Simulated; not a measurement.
# AlH5NOSi radical: a spread of methods and bases

Aim: run AlH5NOSi radical under a spread of inputs, and see what each costs and gives.

Program: an electronic-structure code, Gaussian basis. Level of theory: the settings change from run to run. These are calculated values, not measurements.

### 1 The relaxed structure

The structure was relaxed beforehand with PBE0-D4 in a triple-zeta def2 set.

9 atoms, charge 0, spin multiplicity 2.

Atoms are counted from 1 here; the program's logs count them from 0.

Bond lengths: N1–Al2 1.768 Å, N1–H5 1.006 Å, N1–H6 1.009 Å, Al2–O3 1.692 Å, O3–Si4 1.623 Å, Si4–H7 1.488 Å, Si4–H8 1.489 Å, Si4–H9 1.488 Å. Angles: Al2–N1–H5 124.7°, Al2–N1–H6 124.4°, H5–N1–H6 110.9°, N1–Al2–O3 117.7°, Al2–O3–Si4 163.3°, O3–Si4–H7 110.1°, O3–Si4–H8 111.0°, O3–Si4–H9 110.1°, H7–Si4–H8 108.5°, H7–Si4–H9 108.7°, H8–Si4–H9 108.5°.

### 2 B97M-V/def2-TZVPP

Options: multiplicity 4, atoms shaken by 0.03 Å, the search for lower states set to off.

The input, in.yaml:

```yaml
crystal:
  periodic: [false, false, false]
  atoms:
    - {symbol: N, position_ang: [-0.922536, 1.659872, -1.665284]}
    - {symbol: Al, position_ang: [0.443349, 0.688386, -1.244353]}
    - {symbol: O, position_ang: [0.461843, -0.227401, 0.111299]}
    - {symbol: Si, position_ang: [0.655737, -1.281342, 1.380668]}
    - {symbol: H, position_ang: [-1.015799, 2.235764, -2.521230]}
    - {symbol: H, position_ang: [-1.795096, 1.669512, -1.205970]}
    - {symbol: H, position_ang: [0.593544, -0.596979, 2.625871]}
    - {symbol: H, position_ang: [2.035552, -1.829728, 1.218311]}
    - {symbol: H, position_ang: [-0.299414, -2.424893, 1.344860]}
basis:
  gaussian: {orbitals: def2-TZVPP}
magnetization: {spin_polarized: true, initial_magnetization: 3}
hamiltonian: {xc: {name: B97M-V}}
scf: {lower_state_search: off}
output: {forces: true}
```

On the command line:

```
dft run in.yaml --threads 4 --pin off --events-out ev --progress --plain --max-ram 10444MiB
```

Log (excerpt; [...] marks lines left out):

```text
Functional definition: B97M-V
  name "B97M-V"
  cite "Mardirossian & Head-Gordon, J. Chem. Phys. 142, 074111 (2015) doi:10.1063/1.4907719"
  cite "Becke, J. Chem. Phys. 107, 8554 (1997) doi:10.1063/1.475007"
  cite "Vydrov & Van Voorhis, J. Chem. Phys. 133, 244103 (2010) doi:10.1063/1.3521275"
  # Of w^i u^j: cxij and so on, Table III.
[...]
  gx(w, u) = cx00 + cx01*u + cx02*u^2 + (cx10 + cx11*u)*w
  gss(w, u) = css00 + css02*u^2 + css10*w + (css32*w^3 + css42*w^4)*u^2
  gos(w, u) = cos00 + cos01*u + cos03*u^3 + cos10*w + cos32*w^3*u^2
[...]
      + integral(e_c_pw_mod_opposite_spin*gos(b97_w_opposite, b97_u_opposite)) + vv10(b, c)
[...]
1158 factors; their error is unknown
[...]
mean field -18087.06172556 eV, -664.6872585636 hartree, gradient 4.7e-6 eV, S^2 3.755199; 0 other end points of the search recorded, 0 dependent functions left out
[...]
reference -18087.06179794 eV, -664.6872612234 hartree; 25, 22 occupied and 191, 194 virtual orbitals, 1158 factors
Total energy: -18087.06179794 eV, -664.6872612234 hartree
Atom 0 at    -0.922536     1.659872    -1.665284 Å, force    -3.495735     3.270527    -2.353751 eV/Å
Atom 1 at     0.443349     0.688386    -1.244353 Å, force     4.966879    -1.610524    -1.364944 eV/Å
Atom 2 at     0.461843    -0.227401     0.111299 Å, force    -0.657039    -2.072101     3.395223 eV/Å
Atom 3 at     0.655737    -1.281342     1.380668 Å, force     0.805962     0.197032    -2.415350 eV/Å
Atom 4 at    -1.015799     2.235764    -2.521230 Å, force     0.310343    -0.527872     0.782119 eV/Å
Atom 5 at    -1.795096     1.669512    -1.205970 Å, force    -1.342216     0.049748     0.757726 eV/Å
Atom 6 at     0.593544    -0.596979     2.625871 Å, force    -0.270820     0.568191     1.005631 eV/Å
Atom 7 at     2.035552    -1.829728     1.218311 Å, force    -0.213562    -0.084459     0.201691 eV/Å
Atom 8 at    -0.299414    -2.424893     1.344860 Å, force    -0.103813     0.209458    -0.008345 eV/Å
Dipole moment:    -0.960938     0.533973    -0.077635 e Å
Checks for a lower state left out: stability, starts, cluster_reference, orbital_swaps, neighbouring_geometries, increment
```

Run time: 6.5 s. Hardware: 4 threads of Arm Neoverse V2, shared host.

Largest force 5.397 eV/Å, dipole 5.29 D, ⟨S²⟩ 3.755.

### 3 PBE-QIDH/def2-mTZVPP

The input, in.yaml:

```yaml
crystal:
  periodic: [false, false, false]
  atoms:
    - {symbol: N, position_ang: [-0.933809, 1.665423, -1.719999]}
    - {symbol: Al, position_ang: [0.465829, 0.682573, -1.270779]}
    - {symbol: O, position_ang: [0.347166, -0.259428, 0.129920]}
    - {symbol: Si, position_ang: [0.671326, -1.280636, 1.349280]}
    - {symbol: H, position_ang: [-0.979206, 2.263054, -2.528557]}
    - {symbol: H, position_ang: [-1.795828, 1.701063, -1.197311]}
    - {symbol: H, position_ang: [0.560400, -0.571494, 2.652304]}
    - {symbol: H, position_ang: [2.047806, -1.835388, 1.229241]}
    - {symbol: H, position_ang: [-0.295183, -2.411467, 1.338901]}
basis:
  gaussian: {orbitals: def2-mTZVPP}
magnetization: {spin_polarized: true, initial_magnetization: 1}
hamiltonian: {xc: {name: PBE-QIDH}}
output: {forces: true}
```

Launched as before.

Log (excerpt; [...] marks lines left out):

```text
Functional definition: PBE-QIDH
  name "PBE-QIDH"
  cite "Brémond, Sancho-García, Pérez-Jiménez & Adamo, J. Chem. Phys. 141, 031101 (2014) doi:10.1063/1.4890314"
  cite "Perdew, Burke & Ernzerhof, Phys. Rev. Lett. 77, 3865 (1996) doi:10.1103/PhysRevLett.77.3865"
[...]
1115 factors; integrals over basis functions are off by at most 1.2e-3 eV
[...]
mean field -18075.02512664 eV, -664.2449217120 hartree, gradient 4.9e-6 eV, S^2 0.752042; 0 other end points of the search recorded, 0 dependent functions left out
12 core orbitals not correlated: weight in the atoms' cores, before any rotation towards them, 1.000 or more for the frozen orbitals, at most 0.000 for the correlated occupied ones
reference -18075.02514055 eV, -664.2449222231 hartree; 12, 11 occupied and 98, 99 virtual orbitals, 1115 factors
second order -16.86813499 eV of doubles, -0.00000000 eV of singles
[...]
Total energy: -18080.64785221 eV, -664.4515530655 hartree
Atom 0 at    -0.933809     1.665423    -1.719999 Å, force    -0.190451     0.100999    -0.015298 eV/Å
Atom 1 at     0.465829     0.682573    -1.270779 Å, force     0.117792    -0.015394    -0.056526 eV/Å
Atom 2 at     0.347166    -0.259428     0.129920 Å, force    -0.073330    -0.001346     0.050784 eV/Å
Atom 3 at     0.671326    -1.280636     1.349280 Å, force     0.066369    -0.147488     0.161749 eV/Å
Atom 4 at    -0.979206     2.263054    -2.528557 Å, force    -0.016195    -0.082480     0.126515 eV/Å
Atom 5 at    -1.795828     1.701063    -1.197311 Å, force     0.133752     0.017185    -0.112964 eV/Å
Atom 6 at     0.560400    -0.571494     2.652304 Å, force     0.015643    -0.100836    -0.177183 eV/Å
Atom 7 at     2.047806    -1.835388     1.229241 Å, force    -0.187030     0.075081     0.017878 eV/Å
Atom 8 at    -0.295183    -2.411467     1.338901 Å, force     0.133450     0.154278     0.005044 eV/Å
Dipole moment:    -0.090255     0.179586    -0.191913 e Å
```

It took 5.5 s on 4 threads of Arm Neoverse V2, shared host; peak memory 0.48 GiB.

Largest force 0.229 eV/Å, dipole 1.33 D, ⟨S²⟩ 0.752.

### 4 RPA/aug-cc-pVTZ

This run has atoms shaken by 0.03 Å, a point charge of 2.00 e beside it.

The input, in.yaml:

```yaml
crystal:
  periodic: [false, false, false]
  atoms:
    - {symbol: N, position_ang: [-0.997974, 1.674959, -1.689308]}
    - {symbol: Al, position_ang: [0.505770, 0.671866, -1.275464]}
    - {symbol: O, position_ang: [0.334543, -0.256266, 0.089736]}
    - {symbol: Si, position_ang: [0.659009, -1.250638, 1.377539]}
    - {symbol: H, position_ang: [-0.997936, 2.278089, -2.486985]}
    - {symbol: H, position_ang: [-1.829097, 1.687341, -1.191623]}
    - {symbol: H, position_ang: [0.589592, -0.575066, 2.692371]}
    - {symbol: H, position_ang: [2.021368, -1.798245, 1.246741]}
    - {symbol: H, position_ang: [-0.311712, -2.365747, 1.369074]}
basis:
  gaussian: {orbitals: aug-cc-pVTZ, point_charges: [{charge: 2.00, position_ang: [6.768, 0.119, 0.467]}]}
magnetization: {spin_polarized: true, initial_magnetization: 1}
hamiltonian: {xc: {name: HF}}
correlation: {method: rpa}
```

Launched as before.

Log:

```text
Functional definition: HF
  name "HF"
  cite "Fock, Z. Phys. 61, 126 (1930) doi:10.1007/BF01340294"
  parent pbe
  exchange = exact_x
  correlation = 0
1752 factors; integrals over basis functions are off by at most 1.6e-3 eV
mean field evaluation 1: about -18041.3288 eV, gradient 4.1e1 eV
mean field evaluation 2: about -18041.3418 eV, gradient 4.1e1 eV
mean field evaluation 4: about -18048.3852 eV, gradient 3.4e0 eV
mean field evaluation 8: about -18048.5525 eV, gradient 2.3e-1 eV
mean field evaluation 16: about -18047.3225 eV, gradient 1.0e-2 eV
mean field evaluation 32: about -18047.2382 eV, gradient 2.0e-6 eV
mean field -18048.55381724 eV, -663.2721190344 hartree, gradient 5.9e-6 eV, S^2 0.752677; 6 other end points of the search recorded, 0 dependent functions left out
12 core orbitals not correlated: weight in the atoms' cores, before any rotation towards them, 1.000 or more for the frozen orbitals, at most 0.000 for the correlated occupied ones
reference -18048.55381724 eV, -663.2721190344 hartree; 12, 11 occupied and 283, 284 virtual orbitals, 1752 factors
Total energy: -18070.15180154 eV, -664.0658303178 hartree
```

Run time: 23 s. Hardware: 4 threads of Arm Neoverse V2, shared host; peak memory 1.1 GiB.

⟨S²⟩ 0.753.

### 5 revPBE/def2-SVP

This run has D4 dispersion, the search for lower states set to light.

The input, in.yaml:

```yaml
crystal:
  periodic: [false, false, false]
  atoms:
    - {symbol: N, position_ang: [-0.933809, 1.665423, -1.719999]}
    - {symbol: Al, position_ang: [0.465829, 0.682573, -1.270779]}
    - {symbol: O, position_ang: [0.347166, -0.259428, 0.129920]}
    - {symbol: Si, position_ang: [0.671326, -1.280636, 1.349280]}
    - {symbol: H, position_ang: [-0.979206, 2.263054, -2.528557]}
    - {symbol: H, position_ang: [-1.795828, 1.701063, -1.197311]}
    - {symbol: H, position_ang: [0.560400, -0.571494, 2.652304]}
    - {symbol: H, position_ang: [2.047806, -1.835388, 1.229241]}
    - {symbol: H, position_ang: [-0.295183, -2.411467, 1.338901]}
basis:
  gaussian: {orbitals: def2-SVP}
magnetization: {spin_polarized: true, initial_magnetization: 1}
hamiltonian: {xc: {name: revPBE}, dispersion: d4}
scf: {lower_state_search: light}
output: {forces: true}
```

The command is unchanged.

Log (excerpt; [...] marks lines left out):

```text
Functional definition: revPBE
  name "revPBE"
  cite "Zhang & Yang, Phys. Rev. Lett. 80, 890 (1998) doi:10.1103/PhysRevLett.80.890"
  cite "Perdew, Burke & Ernzerhof, Phys. Rev. Lett. 77, 3865 (1996) doi:10.1103/PhysRevLett.77.3865"
[...]
994 factors; their error is unknown
[...]
mean field -18083.36953567 eV, -664.5515730878 hartree, gradient 7.3e-5 eV, S^2 0.752539; 0 other end points of the search recorded, 0 dependent functions left out
[...]
reference -18083.36959091 eV, -664.5515751177 hartree; 24, 23 occupied and 65, 66 virtual orbitals, 994 factors
Total energy: -18083.87311768 eV, -664.5700793854 hartree
Atom 0 at    -0.933809     1.665423    -1.719999 Å, force     0.218648    -0.140979     0.052580 eV/Å
Atom 1 at     0.465829     0.682573    -1.270779 Å, force     0.527841     0.268424    -0.727404 eV/Å
Atom 2 at     0.347166    -0.259428     0.129920 Å, force    -0.356614     0.347128    -0.251200 eV/Å
Atom 3 at     0.671326    -1.280636     1.349280 Å, force     0.203363    -0.637018     0.758611 eV/Å
Atom 4 at    -0.979206     2.263054    -2.528557 Å, force    -0.058977     0.432676    -0.568012 eV/Å
Atom 5 at    -1.795828     1.701063    -1.197311 Å, force    -0.625797     0.040898     0.358355 eV/Å
Atom 6 at     0.560400    -0.571494     2.652304 Å, force    -0.018441     0.137419     0.337625 eV/Å
Atom 7 at     2.047806    -1.835388     1.229241 Å, force     0.328423    -0.157399     0.007511 eV/Å
Atom 8 at    -0.295183    -2.411467     1.338901 Å, force    -0.218446    -0.291149     0.031934 eV/Å
Dipole moment:    -0.161592     0.232177    -0.218330 e Å
```

Run time: 1 s. Hardware: 4 threads of Arm Neoverse V2, shared host.

Largest force 1.011 eV/Å, dipole 1.72 D, ⟨S²⟩ 0.753.

### 6 revPBE0/cc-pVTZ

Set apart from the defaults: a grid of angular degree 47, finite nuclei, D3(BJ) with three-body dispersion, relativity set to none.

Edit in.yaml of step 5 so:

```diff
@@ -13,6 +13,4 @@
 basis:
-  gaussian: {orbitals: def2-SVP}
+  gaussian: {orbitals: cc-pVTZ, final_grid: {core_spheres: 20, valence_spheres: 16, degree: 47}, nuclear_model: gaussian}
 magnetization: {spin_polarized: true, initial_magnetization: 1}
-hamiltonian: {xc: {name: revPBE}, dispersion: d4}
-scf: {lower_state_search: light}
-output: {forces: true}
+hamiltonian: {xc: {name: revPBE0}, dispersion: d3bjatm, pseudopotentials: {relativity: none}}
```

Launched as before.

Log (excerpt; [...] marks lines left out):

```text
Functional definition: revPBE0
  name "revPBE0"
  cite "Zhang & Yang, Phys. Rev. Lett. 80, 890 (1998) doi:10.1103/PhysRevLett.80.890"
  cite "Adamo & Barone, J. Chem. Phys. 110, 6158 (1999) doi:10.1063/1.478522"
  cite "Perdew, Burke & Ernzerhof, Phys. Rev. Lett. 77, 3865 (1996) doi:10.1103/PhysRevLett.77.3865"
[...]
1214 factors; their error is unknown
[...]
mean field -18092.66614288 eV, -664.8932171014 hartree, gradient 8.1e-5 eV, S^2 0.752098; 0 other end points of the search recorded, 0 dependent functions left out
reference -18092.66618788 eV, -664.8932187551 hartree; 24, 23 occupied and 174, 175 virtual orbitals, 1214 factors
Total energy: -18093.02047384 eV, -664.9062385241 hartree
```

It took 3.8 s on 4 threads of Arm Neoverse V2, shared host; peak memory 0.59 GiB.

⟨S²⟩ 0.752.

### 7 PBE/def2-TZVPD

This run has the search for lower states set to full.

Edit in.yaml of step 6 so:

```diff
@@ -13,4 +13,6 @@
 basis:
-  gaussian: {orbitals: cc-pVTZ, final_grid: {core_spheres: 20, valence_spheres: 16, degree: 47}, nuclear_model: gaussian}
+  gaussian: {orbitals: def2-TZVPD}
 magnetization: {spin_polarized: true, initial_magnetization: 1}
-hamiltonian: {xc: {name: revPBE0}, dispersion: d3bjatm, pseudopotentials: {relativity: none}}
+hamiltonian: {xc: {name: PBE}}
+scf: {lower_state_search: full}
+output: {forces: true}
```

Same command.

Log (excerpt; [...] marks lines left out):

```text
Functional definition: PBE
  name "PBE"
  cite "Perdew, Burke & Ernzerhof, Phys. Rev. Lett. 77, 3865 (1996) doi:10.1103/PhysRevLett.77.3865"
  parent pbe
[...]
1157 factors; their error is unknown
[...]
mean field -18085.53495773 eV, -664.6311508807 hartree, gradient 1.7e-5 eV, S^2 0.752135; 2 other end points of the search recorded, 0 dependent functions left out
[...]
reference -18085.53501940 eV, -664.6311531470 hartree; 24, 23 occupied and 184, 185 virtual orbitals, 1157 factors
Total energy: -18085.53501940 eV, -664.6311531470 hartree
Atom 0 at    -0.933809     1.665423    -1.719999 Å, force     0.103214    -0.054172     0.007390 eV/Å
Atom 1 at     0.465829     0.682573    -1.270779 Å, force     0.306435     0.041701    -0.262051 eV/Å
Atom 2 at     0.347166    -0.259428     0.129920 Å, force    -0.158525     0.141261    -0.093172 eV/Å
Atom 3 at     0.671326    -1.280636     1.349280 Å, force     0.104846    -0.279222     0.321409 eV/Å
Atom 4 at    -0.979206     2.263054    -2.528557 Å, force    -0.032342     0.244332    -0.321400 eV/Å
Atom 5 at    -1.795828     1.701063    -1.197311 Å, force    -0.356928     0.023915     0.203575 eV/Å
Atom 6 at     0.560400    -0.571494     2.652304 Å, force    -0.013249     0.079690     0.150385 eV/Å
Atom 7 at     2.047806    -1.835388     1.229241 Å, force     0.157943    -0.067643    -0.007146 eV/Å
Atom 8 at    -0.295183    -2.411467     1.338901 Å, force    -0.111394    -0.129862     0.001010 eV/Å
Dipole moment:    -0.112453     0.200720    -0.206880 e Å
```

It took 6.5 s on 4 threads of Arm Neoverse V2, shared host; peak memory 0.62 GiB.

Largest force 0.438 eV/Å, dipole 1.49 D, ⟨S²⟩ 0.752.

### 8 PBE-QIDH/def2-mTZVPP

Edit in.yaml of step 7 so:

```diff
@@ -13,6 +13,4 @@
 basis:
-  gaussian: {orbitals: def2-TZVPD}
+  gaussian: {orbitals: def2-mTZVPP}
 magnetization: {spin_polarized: true, initial_magnetization: 1}
-hamiltonian: {xc: {name: PBE}}
-scf: {lower_state_search: full}
-output: {forces: true}
+hamiltonian: {xc: {name: PBE-QIDH}}
```

Launched as before.

Log (excerpt; [...] marks lines left out):

```text
Functional definition: PBE-QIDH
  name "PBE-QIDH"
  cite "Brémond, Sancho-García, Pérez-Jiménez & Adamo, J. Chem. Phys. 141, 031101 (2014) doi:10.1063/1.4890314"
  cite "Perdew, Burke & Ernzerhof, Phys. Rev. Lett. 77, 3865 (1996) doi:10.1103/PhysRevLett.77.3865"
[...]
1115 factors; integrals over basis functions are off by at most 1.2e-3 eV
[...]
mean field -18075.02512664 eV, -664.2449217120 hartree, gradient 4.9e-6 eV, S^2 0.752042; 0 other end points of the search recorded, 0 dependent functions left out
12 core orbitals not correlated: weight in the atoms' cores, before any rotation towards them, 1.000 or more for the frozen orbitals, at most 0.000 for the correlated occupied ones
reference -18075.02514055 eV, -664.2449222231 hartree; 12, 11 occupied and 98, 99 virtual orbitals, 1115 factors
second order -16.86813499 eV of doubles, -0.00000000 eV of singles
Total energy: -18080.64785221 eV, -664.4515530655 hartree
```

Wall time 2 s (4 threads of Arm Neoverse V2, shared host).

⟨S²⟩ 0.752.

### 9 SVWN5/6-31++G**

Edit in.yaml of step 8 so:

```diff
@@ -13,4 +13,4 @@
 basis:
-  gaussian: {orbitals: def2-mTZVPP}
+  gaussian: {orbitals: "6-31++G**"}
 magnetization: {spin_polarized: true, initial_magnetization: 1}
-hamiltonian: {xc: {name: PBE-QIDH}}
+hamiltonian: {xc: {name: SVWN5}}
```

Same command.

Log:

```text
Functional definition: SVWN5
  name "SVWN5"
  cite "Dirac, Proc. Camb. Phil. Soc. 26, 376 (1930) doi:10.1017/S0305004100016108"
  cite "Slater, Phys. Rev. 81, 385 (1951) doi:10.1103/PhysRev.81.385"
  cite "Vosko, Wilk & Nusair, Can. J. Phys. 58, 1200 (1980) doi:10.1139/p80-159"
  exchange = slater_x
  correlation = vwn5_c
1126 factors; their error is unknown
mean field evaluation 1: about -17986.2872 eV, gradient 7.2e1 eV
mean field evaluation 2: about -17854.7167 eV, gradient 1.6e2 eV
mean field evaluation 4: about -18003.8534 eV, gradient 2.8e1 eV
mean field evaluation 8: about -18006.9543 eV, gradient 2.0e-1 eV
mean field evaluation 16: about -18006.8997 eV, gradient 1.0e-4 eV
mean field -18006.89966271 eV, -661.7413570895 hartree, gradient 2.1e-5 eV, S^2 0.751560; 0 other end points of the search recorded, 0 dependent functions left out
reference -18006.89974192 eV, -661.7413600004 hartree; 24, 23 occupied and 90, 91 virtual orbitals, 1126 factors
Total energy: -18006.89974192 eV, -661.7413600004 hartree
```

Wall time 0.75 s (4 threads of Arm Neoverse V2, shared host).

⟨S²⟩ 0.752.

### 10 B2GP-PLYP/pcseg-2

Options: charge +1, multiplicity 1, a grid of angular degree 23.

Edit in.yaml of step 9 so:

```diff
@@ -13,4 +13,5 @@
 basis:
-  gaussian: {orbitals: "6-31++G**"}
-magnetization: {spin_polarized: true, initial_magnetization: 1}
-hamiltonian: {xc: {name: SVWN5}}
+  gaussian: {orbitals: pcseg-2, final_grid: {core_spheres: 8, valence_spheres: 7, degree: 23}}
+total_charge: 1
+hamiltonian: {xc: {name: B2GP-PLYP}}
+output: {forces: true}
```

Same command.

Log (excerpt; [...] marks lines left out):

```text
Functional definition: B2GP-PLYP
  name "B2GP-PLYP"
  cite "Karton, Tarnopolsky, Lamère, Schatz & Martin, J. Phys. Chem. A 112, 12868 (2008) doi:10.1021/jp801805p"
  cite "Becke, Phys. Rev. A 38, 3098 (1988) doi:10.1103/PhysRevA.38.3098"
  cite "Lee, Yang & Parr, Phys. Rev. B 37, 785 (1988) doi:10.1103/PhysRevB.37.785"
[...]
1196 factors; integrals over basis functions are off by at most 1.1e-3 eV
[...]
mean field -18070.85547359 eV, -664.0916897886 hartree, gradient 6.4e-6 eV, S^2 0.000000; 1 other end points of the search recorded, 0 dependent functions left out
12 core orbitals not correlated: weight in the atoms' cores, before any rotation towards them, 1.000 or more for the frozen orbitals, at most 0.000 for the correlated occupied ones
reference -18070.85564225 eV, -664.0916959868 hartree; 11, 11 occupied and 175, 175 virtual orbitals, 1196 factors
second order -19.47332725 eV of doubles, -0.00000000 eV of singles
[...]
Total energy: -18077.86604006 eV, -664.3493233545 hartree
Atom 0 at    -0.933809     1.665423    -1.719999 Å, force     1.677235    -0.133062    -0.927733 eV/Å
Atom 1 at     0.465829     0.682573    -1.270779 Å, force    -2.888643    -0.344643     2.402490 eV/Å
Atom 2 at     0.347166    -0.259428     0.129920 Å, force     0.750211     1.812217    -3.040906 eV/Å
Atom 3 at     0.671326    -1.280636     1.349280 Å, force     0.499671    -1.807892     2.203756 eV/Å
Atom 4 at    -0.979206     2.263054    -2.528557 Å, force    -0.068987     0.021731     0.015362 eV/Å
Atom 5 at    -1.795828     1.701063    -1.197311 Å, force     0.188475    -0.279659     0.267171 eV/Å
Atom 6 at     0.560400    -0.571494     2.652304 Å, force    -0.010064     0.058679    -0.482699 eV/Å
Atom 7 at     2.047806    -1.835388     1.229241 Å, force    -0.294162     0.277450    -0.195918 eV/Å
Atom 8 at    -0.295183    -2.411467     1.338901 Å, force     0.146264     0.395179    -0.241524 eV/Å
Dipole moment:     0.393727     0.743294    -1.304737 e Å
```

Run time: 4.4 s. Hardware: 4 threads of Arm Neoverse V2, shared host; peak memory 0.61 GiB.

Largest force 3.773 eV/Å.

### 11 The runs in one table

| level | charge | multiplicity | geometry | functions | energy (eV) | time |
| --- | --- | --- | --- | --- | --- | --- |
| B97M-V/def2-TZVPP | 0 | 4 | shaken | 216 | -18087.062 | 6.5 s |
| PBE-QIDH/def2-mTZVPP | 0 | 2 | relaxed | 122 | -18080.648 | 5.5 s |
| RPA/aug-cc-pVTZ | 0 | 2 | shaken, point charge | 307 | -18070.152 | 23 s |
| revPBE/def2-SVP | 0 | 2 | relaxed | 89 | -18083.873 | 1 s |
| revPBE0/cc-pVTZ | 0 | 2 | relaxed | 198 | -18093.020 | 3.8 s |
| PBE/def2-TZVPD | 0 | 2 | relaxed | 208 | -18085.535 | 6.5 s |
| PBE-QIDH/def2-mTZVPP | 0 | 2 | relaxed | 122 | -18080.648 | 2 s |
| SVWN5/6-31++G** | 0 | 2 | relaxed | 114 | -18006.900 | 0.75 s |
| B2GP-PLYP/pcseg-2 | 1 | 1 | relaxed | 198 | -18077.866 | 4.4 s |

### 12 What came out

| quantity | value |
| --- | --- |
| runs | 9 |
| quickest | SVWN5/6-31++G**, 0.75 s |
| slowest | RPA/aug-cc-pVTZ, 23 s |
| spread of total energies, same state and geometry | 86.1 eV |
| dipole, same state and geometry | 1.33 to 1.72 D |

**Reading.** Run time spans a factor of 31, from SVWN5/6-31++G** to RPA/aug-cc-pVTZ. The jobs differ in tasks and options as well as level. The totals spread over 86 eV; they can't be compared across methods or bases. At the PBE0-D4/def2-TZVP geometry and in the same state, runs without warnings or point charges leave forces up to 1.01 eV/Å (revPBE/def2-SVP). At that geometry and state the dipole changes by 29 % between the lowest and highest value.
